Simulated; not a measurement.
# CsCu4: one candidate of a structure search

Where does this trial cell of CsCu4 go when cell and atoms are let free?

Method: DFT PBE, scalar-relativistic, plane waves, PAW.

1 further run of the same task is left out (it didn't finish).

### 1 Starting point

It takes space group Pm-3m (No. 221, cubic). Conventional cell: a = 4.517 Å, b = 4.517 Å, c = 4.517 Å, α = 90.00°, β = 90.00°, γ = 90.00°. Cs (site symmetry m-3m) has 6 Cu at 2.26 Å as nearest neighbours. Around Cu (site symmetry 4/mmm) lie 2 Cs at 2.26 Å. Cu (site symmetry m-3m) has 12 Cu at 3.19 Å as nearest neighbours.

Structure file:

```cif
data_structure
_symmetry_space_group_name_H-M 'P 1'
_symmetry_Int_Tables_number 1
_cell_length_a 4.5171
_cell_length_b 4.5171
_cell_length_c 4.5171
_cell_angle_alpha 90.000
_cell_angle_beta 90.000
_cell_angle_gamma 90.000
_cell_volume 92.17
loop_
_atom_site_label
_atom_site_type_symbol
_atom_site_fract_x
_atom_site_fract_y
_atom_site_fract_z
_atom_site_occupancy
Cs1 Cs 0.50000 0.50000 0.50000 1
Cu1 Cu 0.00000 0.50000 0.50000 1
Cu2 Cu 0.50000 0.50000 0.00000 1
Cu3 Cu 0.50000 0.00000 0.50000 1
Cu4 Cu 0.00000 0.00000 0.00000 1
```

A structure generator made this guess: species swapped into a database cell of Fe4N (Pm-3m, No. 221), with Cu on the Fe sites and Cs on the N sites. The dimensions are guesses.

### 2 Probe: one point on a coarse mesh

input.yaml reads:

```yaml
crystal:
  lattice:
    - [4.51714166, 0.0, 0.0]
    - [0.0, 4.51714166, 0.0]
    - [0.0, 0.0, 4.51714166]
  atoms:
    - { symbol: Cs, position: [0.5, 0.5, 0.5] }
    - { symbol: Cu, position: [0.0, 0.5, 0.5] }
    - { symbol: Cu, position: [0.5, 0.5, 0.0] }
    - { symbol: Cu, position: [0.5, 0.0, 0.5] }
    - { symbol: Cu, position: [0.0, 0.0, 0.0] }
basis:
  ecutwfc: 420
kpoints:
  mp_grid: { grid: [4, 4, 4] }
hamiltonian:
  xc: pbe
scf:
  occupations: { method: gaussian, width: 0.1 }
  lower_state_search: "off"
output:
  forces: true
  stress: true
  eigenvalues: true
```

Launch:

```
$ dft run input.yaml --threads 1 --pin off --max-ram 2048MiB --backend cpu --events-out ev --progress --plain --runs-dir out
```

The log of the run (excerpt; [...] marks lines left out):

```text
Warning: RAYON_NUM_THREADS=1 ignored (pool sized by the plan → 1); use --threads N
[...]
Pseudopotentials: kind: paw
Pseudopotential: Cs, paw, valence charge 9, recommended cutoff 420 eV (normal), Cs.paw
Pseudopotential: Cu, paw, valence charge 19, recommended cutoff 420 eV (normal), Cu.paw
Functional definition: PBE
[...]
Crystal: 5 atoms, lattice volume = 92.170 Å³
Basis set: ecut = 420 eV, 1791 PW (Γ), exchange–correlation on 64×64×64 points (8 copies of the dense FFT grid, shifted against one another)
Bands: 51, of which v1, the nominal top of the filled ones, is band 43 counted from 1 (42 counted from 0)
Symmetry: 48 space group operations
Space group: Pm-3m (ITA 221), of the structure as read, at distance tolerance 4.5e-5 Å
[...]
SCF converged after 11 iterations
Free energy (F): -32158.383939 eV
[...]
E sigma→0 (E₀):  -32158.368048 eV
Entropy (-TS):   -0.031781 eV (-6.356 meV/atom)
Fermi energy:    11.874002 eV
[...]
--- Forces (eV/Å), atoms counted from 1 ---
  atom   1  Cs     0.00000000     0.00000000     0.00000000
  atom   2  Cu     0.00000000     0.00000000     0.00000000
  atom   3  Cu    -0.00000000     0.00000000     0.00000000
  atom   4  Cu     0.00000000    -0.00000000     0.00000000
  atom   5  Cu     0.00000000    -0.00000000     0.00000000
[...]
--- Stress (GPa, compression-positive) ---
       24.384840      -0.000000       0.000000
       -0.000000      24.384840      -0.000000
        0.000000       0.000000      24.384840
  P = ⅓ Tr σ = 24.3848 GPa (243.848 kbar)
--- Band table (eV; the first three rows and the last of 10) ---
[...]
```

Run time: 4.1 s. Hardware: 1 thread of Arm Neoverse V1, shared host; peak memory 0.36 GiB.

From the probe: pressure 24.4 GPa, largest force 0.00 eV/Å, gap on this mesh none (metal). A guess like this is first relaxed loosely on the coarse mesh.

(Part 1 of 3 ends here.)
